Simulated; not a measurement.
# AgO: gaps at several levels of theory

The task, for AgO: read the levels at named points of the zone under several functionals.

Program: an electronic-structure code. Level of theory: DFT PBEsol, scalar-relativistic, plane waves, PAW. These are calculated values, not measurements.

That is the level of the relaxation; later steps name their own.

**1. The structure to begin with**

It takes space group P2_1/c (No. 14, monoclinic). The conventional cell has a = 5.753 Å, b = 3.534 Å, c = 5.514 Å, α = 90.00°, β = 107.96°, γ = 90.00°. Ag (site symmetry -1) is surrounded by 2 O at 2.09 Å. Ag (site symmetry -1) is surrounded by 4 O at 2.02 to 2.03 Å. O (site symmetry 1) is surrounded by 3 Ag at 2.02 to 2.09 Å.

Structure file:

```xyz
8
Lattice="5.7529 0.0000 -0.0356 0.0000 3.5344 0.0000 -1.6676 0.0000 5.2563" Properties=species:S:1:pos:R:3 pbc="T T T"
Ag    0.0000    0.0000    0.0000
Ag   -0.8338    1.7672    2.6282
Ag    2.0427    0.0000    2.6104
Ag    2.8765    1.7672   -0.0178
O     1.3149    1.1684    1.1288
O     3.6043    2.9356    1.4638
O     2.7705    2.3660    4.0920
O     0.4811    0.5988    3.7569
```

This cell was relaxed beforehand with the same method: volume 13.33 Å³/atom, gap on the mesh 0.06 eV.

**2. The run at PBEsol**

input.yaml reads:

```yaml
crystal:
  lattice:
    - [5.7529271871, 0.0, -0.0355780708]
    - [0.0, 3.5344048325, 0.0]
    - [-1.6675667444, 0.0, 5.25630024]
  atoms:
    - { symbol: Ag, position: [0.0, 0.0, 0.0] }
    - { symbol: Ag, position: [0.0, 0.5, 0.5] }
    - { symbol: Ag, position: [0.5, 0.0, 0.5] }
    - { symbol: Ag, position: [0.5, 0.5, 0.0] }
    - { symbol: O, position: [0.2913712742, 0.330587708, 0.2167147729] }
    - { symbol: O, position: [0.7086287258, 0.830587708, 0.2832852271] }
    - { symbol: O, position: [0.7086287258, 0.669412292, 0.7832852271] }
    - { symbol: O, position: [0.2913712742, 0.169412292, 0.7167147729] }
basis:
  ecutwfc: 420
kpoints:
  mp_grid: { grid: [6, 10, 8] }
  band_path:
    path:
      - [0.0, 0.0, 0.0]
      - [0.0, 0.5, 0.0]
      - [0.0, 0.5, 0.5]
      - [0.0, 0.0, 0.5]
      - [-0.5, 0.0, 0.5]
      - [-0.5, 0.5, 0.5]
      - [-0.5, 0.5, 0.0]
      - [-0.5, 0.0, 0.0]
      - [0.257812, 0.174479, -0.341146]
    npoints: 1
hamiltonian:
  xc: pbesol
scf:
  occupations: { method: gaussian, width: 0.01 }
  n_extra_bands: 7
output:
  forces: true
  stress: true
  eigenvalues: true
```

Run with:

```
> dft run input.yaml --threads 4 --pin off --max-ram 10240MiB --backend cpu --events-out ev --progress --plain --runs-dir out
```

The log of the run:

```text
Warning: RAYON_NUM_THREADS=4 ignored (pool sized by the plan → 4); use --threads N
scf.n_extra_bands = 7 over 50 filled bands (N_el = 100.0): the run solves 57 bands
Engine: dft, x86_64-unknown-linux-gnu
Pseudopotentials: kind: paw
Pseudopotential: Ag, paw, valence charge 19, recommended cutoff 420 eV (normal), Ag.paw
Pseudopotential: O, paw, valence charge 6, recommended cutoff 420 eV (normal), O.paw
Functional definition: PBEsol
  exchange = pbesol_x
  correlation = pbesol_c
Crystal: 8 atoms, lattice volume = 106.668 Å³
Basis set: ecut = 420 eV, 2073 PW (Γ), exchange–correlation on 80×48×80 points (8 copies of the dense FFT grid, shifted against one another)
Bands: 57, of which v1, the nominal top of the filled ones, is band 50 counted from 1 (49 counted from 0)
Symmetry: 4 space group operations
Space group: P21/c (ITA 14), of the structure as read, at distance tolerance 4.7e-5 Å
k-points: 156 of 480
Non-local potential: Ag, projectors of the file, l = 0: 3, l = 1: 2, l = 2: 2, l = 3: 1
Non-local potential: O, projectors of the file, l = 0: 2, l = 1: 2, l = 2: 1
PAW form: soft (Blöchl's): semilocal exchange-correlation on the pseudo side does not see the compensation charge
PAW frozen core: Ag, regenerated for the run's functional, and the local potential with it (the file was generated under x = pbe(κ = 0.804, μ = 0.2195149727645171), c = pbe(β = 0.06672455060314922))
PAW frozen core: O, regenerated for the run's functional, and the local potential with it (the file was generated under x = pbe(κ = 0.804, μ = 0.2195149727645171), c = pbe(β = 0.06672455060314922))
PAW one-centre angular grid: Ag, 590 points (default); XC on 64 Gauss nodes
PAW one-centre angular grid: O, 110 points (default); XC on 64 Gauss nodes
Initial density: superposition of atomic densities (neutral atoms: chi_scale 0, normalization atom), corrected by the library's trained network
Initial wavefunctions: pseudopotential atomic-orbital guess
Functional: x = pbesol(κ = 0.804, μ = 0.12345679012345678), c = pbesol(β = 0.046)
SCF iter   1: F=—  HF=-32323.014436 eV  |F-HF|=—  |Δ(HF+E_count)|=         —  Δρ=1.86e-2  dr2=3.22e-1  ethr=1.77e-3  ⟨swp⟩=5.7  Hψ=27622  notcnv=0
preconditioner: auto → Resta (q_TF=auto, 2.699 Å⁻¹)  ε∞=10.7  [insulator: Δε(μ)=0.128 eV  Ē_g=9.535 eV  σ=0.010 eV  W_gap=1.00  n_scr=34 (ndim 8)  ℏωp=29.6 eV  f_vac=0.001  D(μ)=0.00/eV (n_scr^D=0)  ε∞_Penn≈10.7]
SCF iter   2: F=—  HF=-32322.942767 eV  |F-HF|=—  |Δ(HF+E_count)|=   7.17e-2  Δρ=7.08e-3  dr2=5.70e-2  ethr=3.22e-4  ⟨swp⟩=3.0  Hψ=16311  notcnv=0  defer=306
SCF iter   3: F=—  HF=-32322.928520 eV  |F-HF|=—  |Δ(HF+E_count)|=   1.42e-2  Δρ=1.54e-3  dr2=3.79e-3  ethr=5.70e-5  ⟨swp⟩=2.1  Hψ=13979  notcnv=0  defer=306
SCF iter   4: F=—  HF=-32322.927859 eV  |F-HF|=—  |Δ(HF+E_count)|=   6.61e-4  Δρ=4.59e-4  dr2=4.04e-4  ethr=3.79e-6  ⟨swp⟩=2.1  Hψ=9827  notcnv=0  defer=306
SCF iter   5: F=—  HF=-32322.927821 eV  |F-HF|=—  |Δ(HF+E_count)|=   3.82e-5  Δρ=1.19e-4  dr2=2.34e-5  ethr=4.04e-7  ⟨swp⟩=2.6  Hψ=12544  notcnv=0  defer=306
SCF iter   6: F=—  HF=-32322.927755 eV  |F-HF|=—  |Δ(HF+E_count)|=   6.62e-5  Δρ=3.13e-5  dr2=1.73e-6  ethr=2.34e-8  ⟨swp⟩=2.2  Hψ=12621  notcnv=0  defer=306
SCF iter   7: F=—  HF=-32322.927755 eV  |F-HF|=—  |Δ(HF+E_count)|=   2.28e-8  Δρ=1.20e-5  dr2=1.51e-7  ethr=1.73e-9  ⟨swp⟩=2.4  Hψ=12559  notcnv=0  defer=306
SCF iter   8: F=-32322.927755 eV  HF=-32322.927755 eV  |F-HF|=2.10e-8  |Δ(HF+E_count)|=   6.27e-9  Δρ=5.55e-6  dr2=3.55e-8  ethr=1.00e-10  ⟨swp⟩=8.9  Hψ=32143  notcnv=0
SCF 1 converged in 8 iterations: F = -32322.927755 eV  dr2 = 3.55e-8
NSCF: frozen V_eff on 9 k-points
SCF converged after 8 iterations
Free energy (F): -32322.927755 eV
Harris-Foulkes:  -32322.927755 eV  (|F-HF|=2.10e-8)
Internal energy: -32322.927755 eV  (E = F + TS)
E sigma→0 (E₀):  -32322.927755 eV
Fermi energy:    11.928530 eV
--- Per-component energies (eV) ---
  E_band       = -1222.650882
  E_kinetic    = 2791.525960
  E_local      = -11292.757798  (includes V_loc(G=0)·N_el)
  E_nonlocal   = 527.166828
  E_hartree    = 4915.932044
  E_xc         = -1019.200077
  E_vxc        = -1302.231836  (∫ρ·V_xc dr)
  E_paw        = -15941.849704  (= ΣΔE_a)
  E_vpaw       = -1778.216532  (= ΣTr[D̂ρ^β])
  E_aug_tail   = 0.010765  (compensation charges beyond the density's cutoff)
  E_ewald      = -12305.187880
  E_core_change = 1.432108  (= ΣΔE_core)
  E_smearing   = -0.000000  (= −TS)
  E_closure    = -0.000000  (closes the sum)
  Σ components = -32322.927755   (vs F -32322.927755, Δ=0.00e0)
--- Forces (eV/Å), atoms counted from 1 ---
  atom   1  Ag    -0.00000000     0.00000000     0.00000000
  atom   2  Ag     0.00000000     0.00000000     0.00000000
  atom   3  Ag     0.00000000     0.00000000    -0.00000000
  atom   4  Ag    -0.00000000     0.00000000    -0.00000000
  atom   5  O      0.00041407    -0.00013799    -0.00045399
  atom   6  O     -0.00041407    -0.00013799     0.00045399
  atom   7  O     -0.00041407     0.00013799     0.00045399
  atom   8  O      0.00041407     0.00013799    -0.00045399
  max |Σ_I F_I| component: 0.00e0 eV/Å
--- Stress (GPa, compression-positive) ---
       -0.024617      -0.000000       0.001500
       -0.000000       0.024176      -0.000000
        0.001501      -0.000000      -0.000478
  P = ⅓ Tr σ = -0.0003 GPa (-0.003 kbar)
--- Band table (eV; the first three rows and the last of 156) ---
  k-point 0: bands = ["-80.2937", "-80.2919", "-78.6539", "-78.6523", "-43.9745", "-43.9698", "-43.9595", "-43.9439", "-43.3851", "-43.3794", "-42.2788", "-42.2782", "-42.1453", "-42.1391", "-42.1108", "-42.1031", "-6.8669", "-6.1053", "-5.8640", "-5.7963", "4.5858", "4.6597", "4.8808", "5.3526", "5.5582", "6.9346", "7.1218", "7.3383", "7.4582", "7.6504", "7.8735", "8.1788", "8.2170", "8.2798", "8.3873", "8.5896", "8.7697", "8.7925", "8.9295", "9.0037", "9.2472", "9.3067", "9.3659", "9.3756", "9.6179", "9.8441", "10.2307", "10.3571", "11.2408", "11.8977", "12.8651", "13.4144", "13.5071", "16.0348", "16.4220", "18.6256", "19.7346"]
  k-point 1: bands = ["-80.2936", "-80.2920", "-78.6539", "-78.6524", "-43.9735", "-43.9695", "-43.9598", "-43.9450", "-43.3849", "-43.3797", "-42.2788", "-42.2782", "-42.1449", "-42.1392", "-42.1107", "-42.1036", "-6.8315", "-6.0986", "-5.8733", "-5.8411", "4.6935", "4.6985", "4.9402", "5.3510", "5.5965", "6.9502", "7.0158", "7.3852", "7.4116", "7.4862", "7.6718", "8.0918", "8.1377", "8.1837", "8.3993", "8.6495", "8.7694", "8.7713", "8.9507", "9.1598", "9.2697", "9.3048", "9.5158", "9.5790", "9.5834", "9.8307", "10.1772", "10.3303", "11.3001", "11.8313", "12.7684", "13.2939", "13.6204", "16.2135", "16.2749", "18.9652", "19.4416"]
  k-point 2: bands = ["-80.2934", "-80.2922", "-78.6537", "-78.6526", "-43.9707", "-43.9686", "-43.9603", "-43.9480", "-43.3842", "-43.3803", "-42.2787", "-42.2782", "-42.1439", "-42.1395", "-42.1103", "-42.1049", "-6.7290", "-6.0871", "-5.9579", "-5.8993", "4.7951", "4.9932", "5.1293", "5.3250", "5.7321", "6.8319", "6.9692", "7.1152", "7.1177", "7.3141", "7.4918", "7.7729", "8.0823", "8.1866", "8.3939", "8.6172", "8.7489", "8.8040", "8.9608", "9.2388", "9.3321", "9.3901", "9.6091", "9.7493", "9.9556", "10.0289", "10.0788", "10.2949", "11.3342", "11.6497", "12.5442", "12.9442", "14.0066", "15.9659", "16.6614", "18.7969", "19.7532"]
  k-point 155: bands = ["-80.2926", "-80.2926", "-78.6529", "-78.6529", "-43.9724", "-43.9724", "-43.9531", "-43.9531", "-43.3857", "-43.3857", "-42.2803", "-42.2803", "-42.1450", "-42.1450", "-42.1077", "-42.1077", "-6.3532", "-6.3532", "-5.8234", "-5.8234", "4.5676", "4.5676", "5.1562", "5.1562", "6.1406", "6.1406", "7.1564", "7.1564", "7.5137", "7.5137", "8.0206", "8.0206", "8.4029", "8.4029", "8.4292", "8.4292", "8.8420", "8.8420", "8.9448", "8.9448", "9.1544", "9.1544", "9.2483", "9.2483", "9.4963", "9.4963", "10.3242", "10.3242", "11.8207", "11.8207", "13.0178", "13.0178", "16.4464", "16.4464", "17.8575", "17.8575", "19.1892"]
```

Wall time 50 s (4 threads of Intel Xeon at 2.50GHz (Skylake/Cascade Lake), shared host); peak memory 0.9 GiB.

Levels at named points, in eV from the top of the last band filled by count:

```csv
point,band 48,band 49,band 50,band 51,band 52,band 53
Γ,-1.54,-0.66,0.00,0.97,1.52,1.61
Z,-1.38,-0.96,-0.96,1.13,1.13,4.59
D,-1.31,-0.83,-0.83,0.21,0.21,5.27
B,-1.29,-0.65,-0.65,0.39,0.39,3.19
A,-1.35,-1.09,-1.09,0.48,0.48,3.82
E,-1.57,-0.08,-0.08,1.12,1.12,4.55
C_2,-1.23,-0.48,-0.48,0.71,0.71,4.53
Y_2,-1.12,-0.91,-0.42,0.10,1.37,3.24
bottom*,-1.33,-0.70,-0.48,-0.02,0.91,2.92
```

* Points where the relaxation's level has its edges, typed into the path; another level's edges can lie beside them.

**3. Levels with r2SCAN**

input.yaml, as its differences from that of step 2:

```diff
@@ -15,3 +15,3 @@
 basis:
-  ecutwfc: 420
+  ecutwfc: 500
 kpoints:
@@ -31,3 +31,3 @@
 hamiltonian:
-  xc: pbesol
+  xc: r2scan
 scf:
@@ -39 +39,5 @@
   eigenvalues: true
+  write_density: true
+  write_potential: true
+  elf: true
+  volumetric_format: npy
```

Run with:

```
> dft run input.yaml --threads 4 --pin off --max-ram 10240MiB --backend cpu --events-out ev --progress --plain --runs-dir out
```

The log of the run:

```text
Warning: RAYON_NUM_THREADS=4 ignored (pool sized by the plan → 4); use --threads N
scf.n_extra_bands = 7 over 50 filled bands (N_el = 100.0): the run solves 57 bands
[... 2 set-up lines as earlier in the session ...]
Pseudopotential: Ag, paw, valence charge 19, recommended cutoff 500 eV (meta_gga), Ag.paw
Pseudopotential: O, paw, valence charge 6, recommended cutoff 500 eV (meta_gga), O.paw
Functional definition: r2SCAN
  parameter k0 = 0.174
  parameter k1 = 0.065
  parameter a1 = 4.9479
  exchange = r2scan_x(k0 = k0, k1 = k1, a1 = a1)
  correlation = r2scan_c
Crystal: 8 atoms, lattice volume = 106.668 Å³
Basis set: ecut = 500 eV, 2719 PW (Γ), exchange–correlation on 180×108×180 points (64 copies of the dense FFT grid, shifted against one another)
Bands: 57, of which v1, the nominal top of the filled ones, is band 50 counted from 1 (49 counted from 0)
[... 2 set-up lines as earlier in the session ...]
k-points: 156 of 480
[... 3 set-up lines as earlier in the session ...]
PAW frozen core: Ag, regenerated for the run's functional (the file was generated under x = pbe(κ = 0.804, μ = 0.2195149727645171), c = pbe(β = 0.06672455060314922))
PAW frozen core: O, regenerated for the run's functional (the file was generated under x = pbe(κ = 0.804, μ = 0.2195149727645171), c = pbe(β = 0.06672455060314922))
PAW one-centre angular grid: Ag, 590 points (default); XC on 160 Gauss nodes
PAW one-centre angular grid: O, 302 points (default); XC on 160 Gauss nodes
[... 2 set-up lines as earlier in the session ...]
Functional: x = r2scan, c = r2scan; τ floored in thin density (d = 2e-4 eV/Å³)
SCF iter   1: F=—  HF=-32680.903753 eV  |F-HF|=—  |Δ(HF+E_count)|=         —  Δρ=1.67e-2  dr2=2.37e-1  dr2_τ=2.28e-1  ethr=1.77e-3  ⟨swp⟩=5.7  Hψ=27811  notcnv=0
preconditioner: auto → Resta (q_TF=auto, 2.699 Å⁻¹)  ε∞=9.3  [insulator: Δε(μ)=0.269 eV  Ē_g=10.302 eV  σ=0.010 eV  W_gap=1.00  n_scr=34 (ndim 8)  ℏωp=29.6 eV  f_vac=0.001  D(μ)=0.00/eV (n_scr^D=0)  ε∞_Penn≈9.3]
SCF iter   2: F=—  HF=-32680.933358 eV  |F-HF|=—  |Δ(HF+E_count)|=   2.96e-2  Δρ=7.02e-3  dr2=1.93e-2  dr2_τ=5.54e-3  ethr=2.37e-4  ⟨swp⟩=3.0  Hψ=16465  notcnv=0  defer=313
SCF iter   3: F=—  HF=-32680.933165 eV  |F-HF|=—  |Δ(HF+E_count)|=   1.93e-4  Δρ=3.65e-3  dr2=6.88e-3  dr2_τ=7.04e-4  ethr=1.93e-5  ⟨swp⟩=2.0  Hψ=9619  notcnv=0  defer=313
SCF iter   4: F=—  HF=-32680.933242 eV  |F-HF|=—  |Δ(HF+E_count)|=   7.67e-5  Δρ=6.11e-4  dr2=2.47e-4  dr2_τ=2.75e-5  ethr=6.88e-6  ⟨swp⟩=2.9  Hψ=14572  notcnv=0  defer=313
SCF iter   5: F=—  HF=-32680.933281 eV  |F-HF|=—  |Δ(HF+E_count)|=   3.92e-5  Δρ=2.66e-4  dr2=7.08e-5  dr2_τ=6.69e-6  ethr=2.47e-7  ⟨swp⟩=2.0  Hψ=16631  notcnv=0  defer=313
SCF iter   6: F=—  HF=-32680.933275 eV  |F-HF|=—  |Δ(HF+E_count)|=   5.71e-6  Δρ=8.55e-5  dr2=9.25e-6  dr2_τ=5.37e-7  ethr=7.08e-8  ⟨swp⟩=2.1  Hψ=13178  notcnv=0  defer=313
SCF iter   7: F=—  HF=-32680.933276 eV  |F-HF|=—  |Δ(HF+E_count)|=   1.53e-7  Δρ=2.96e-5  dr2=7.43e-7  dr2_τ=6.38e-8  ethr=9.25e-9  ⟨swp⟩=2.3  Hψ=13247  notcnv=0  defer=313
SCF iter   8: F=-32680.933276 eV  HF=-32680.933276 eV  |F-HF|=4.43e-8  |Δ(HF+E_count)|=   2.79e-9  Δρ=9.33e-6  dr2=9.84e-8  dr2_τ=6.08e-9  ethr=1.00e-10  ⟨swp⟩=12.8  Hψ=57476  notcnv=0
SCF 1 converged in 8 iterations: F = -32680.933276 eV  dr2 = 9.84e-8
NSCF: frozen V_eff on 9 k-points
SCF converged after 8 iterations
Free energy (F): -32680.933276 eV
Harris-Foulkes:  -32680.933276 eV  (|F-HF|=4.43e-8)
Internal energy: -32680.933276 eV  (E = F + TS)
E sigma→0 (E₀):  -32680.933276 eV
Fermi energy:    11.809299 eV
--- Per-component energies (eV) ---
  E_band       = -1313.765130
  E_kinetic    = 2801.566286
  E_local      = -11314.031183  (includes V_loc(G=0)·N_el)
  E_nonlocal   = 519.093555
  E_hartree    = 4944.530205
  E_xc         = -1001.609152
  E_vxc        = -1465.420617  (∫ρ·V_xc dr)
  E_paw        = -16323.134309  (= ΣΔE_a)
  E_vpaw       = -1845.898985  (= ΣTr[D̂ρ^β])
  E_aug_tail   = 0.004210  (compensation charges beyond the density's cutoff)
  E_vtau       = 101.854896  (kinetic-family band-sum trace: ∫τ·v_τ [+ j·A + Jᵃ·Aᵃ] dr)
  E_ewald      = -12305.187880
  E_core_change = -2.165007  (= ΣΔE_core)
  E_smearing   = -0.000000  (= −TS)
  E_closure    = 0.000000  (closes the sum)
  Σ components = -32680.933276   (vs F -32680.933276, Δ=0.00e0)
--- Forces (eV/Å), atoms counted from 1 ---
  atom   1  Ag    -0.00000000     0.00000000     0.00000000
  atom   2  Ag     0.00000000     0.00000000     0.00000000
  atom   3  Ag     0.00000000     0.00000000    -0.00000000
  atom   4  Ag     0.00000000     0.00000000    -0.00000000
  atom   5  O      0.09682805     0.14438711     0.09291224
  atom   6  O     -0.09682805     0.14438711    -0.09291224
  atom   7  O     -0.09682805    -0.14438711    -0.09291224
  atom   8  O      0.09682805    -0.14438711     0.09291224
  max |Σ_I F_I| component: 1.39e-17 eV/Å
--- Stress (GPa, compression-positive) ---
        2.741671      -0.000000       0.887913
       -0.000000       1.901418       0.000000
        0.887914       0.000000       2.668282
  P = ⅓ Tr σ = 2.4371 GPa (24.371 kbar)
--- Band table (eV; the first three rows and the last of 156) ---
  k-point 0: bands = ["-83.1311", "-83.1293", "-81.3139", "-81.3123", "-45.8931", "-45.8850", "-45.8746", "-45.8626", "-45.3466", "-45.3411", "-44.0300", "-44.0297", "-43.9352", "-43.9310", "-43.9034", "-43.8948", "-8.0891", "-7.3825", "-7.1494", "-7.0825", "4.3680", "4.4270", "4.6378", "5.0880", "5.2593", "6.6505", "6.9890", "7.0357", "7.1199", "7.3273", "7.5820", "7.9301", "7.9653", "8.0450", "8.1254", "8.2879", "8.5121", "8.5983", "8.7501", "8.7647", "9.0091", "9.0570", "9.1215", "9.1599", "9.3337", "9.6131", "10.0256", "10.1500", "11.1448", "11.7132", "12.8052", "13.4339", "13.7310", "16.5567", "16.9480", "19.1668", "20.3339"]
  k-point 1: bands = ["-83.1310", "-83.1294", "-81.3138", "-81.3124", "-45.8920", "-45.8847", "-45.8749", "-45.8636", "-45.3464", "-45.3414", "-44.0299", "-44.0297", "-43.9349", "-43.9310", "-43.9032", "-43.8953", "-8.0553", "-7.3759", "-7.1582", "-7.1240", "4.4635", "4.4729", "4.7005", "5.0968", "5.2921", "6.6604", "6.8001", "7.0474", "7.1780", "7.1862", "7.3942", "7.8064", "7.9281", "7.9287", "8.1452", "8.3558", "8.5112", "8.5361", "8.7444", "8.9634", "9.0126", "9.0716", "9.2784", "9.3028", "9.3728", "9.6069", "9.9770", "10.1244", "11.1788", "11.6518", "12.7129", "13.2934", "13.8820", "16.7275", "16.7688", "19.5362", "20.0369"]
  k-point 2: bands = ["-83.1308", "-83.1296", "-81.3137", "-81.3126", "-45.8890", "-45.8838", "-45.8757", "-45.8667", "-45.3458", "-45.3419", "-44.0298", "-44.0296", "-43.9342", "-43.9312", "-43.9028", "-43.8967", "-7.9578", "-7.3631", "-7.2332", "-7.1832", "4.5578", "4.7648", "4.8938", "5.0867", "5.4224", "6.5746", "6.6562", "6.7950", "6.8526", "7.0529", "7.2585", "7.5074", "7.8472", "7.9356", "8.1331", "8.3754", "8.4676", "8.5452", "8.7210", "9.0748", "9.0780", "9.1205", "9.3743", "9.5155", "9.7568", "9.7890", "9.8917", "10.0980", "11.1860", "11.4832", "12.4953", "12.9435", "14.2953", "16.4032", "17.1650", "19.3680", "20.3556"]
  k-point 155: bands = ["-83.1300", "-83.1300", "-81.3129", "-81.3129", "-45.8887", "-45.8887", "-45.8705", "-45.8705", "-45.3472", "-45.3472", "-44.0316", "-44.0316", "-43.9362", "-43.9362", "-43.8995", "-43.8995", "-7.6169", "-7.6169", "-7.1093", "-7.1093", "4.3184", "4.3184", "4.9006", "4.9006", "5.8557", "5.8557", "7.0217", "7.0217", "7.2426", "7.2426", "7.6551", "7.6551", "8.1067", "8.1067", "8.2640", "8.2640", "8.5648", "8.5648", "8.7531", "8.7531", "8.8894", "8.8894", "9.0193", "9.0193", "9.2241", "9.2241", "10.1072", "10.1072", "11.6656", "11.6656", "12.9725", "12.9725", "16.9358", "16.9358", "18.3321", "18.3321", "19.8031"]
```

It took 90 s on 4 threads of Intel Xeon at 2.50GHz (Skylake/Cascade Lake), shared host; peak memory 1.2 GiB.

Levels at named points, in eV from the top of the last band filled by count:

```csv
point,band 48,band 49,band 50,band 51,band 52,band 53
Γ,-1.56,-0.57,0.00,1.09,1.72,2.02
Z,-1.42,-0.90,-0.90,1.28,1.28,5.20
D,-1.39,-0.76,-0.76,0.39,0.39,5.93
B,-1.32,-0.60,-0.60,0.55,0.55,3.72
A,-1.37,-1.05,-1.05,0.61,0.61,4.35
E,-1.61,-0.05,-0.05,1.26,1.26,5.22
C_2,-1.26,-0.43,-0.43,0.88,0.88,5.19
Y_2,-1.20,-0.90,-0.36,0.25,1.54,3.74
bottom*,-1.35,-0.66,-0.40,0.13,1.07,3.44
```

* Points where the relaxation's level has its edges, typed into the path; another level's edges can lie beside them.

(Continued in part 2 of 2.)
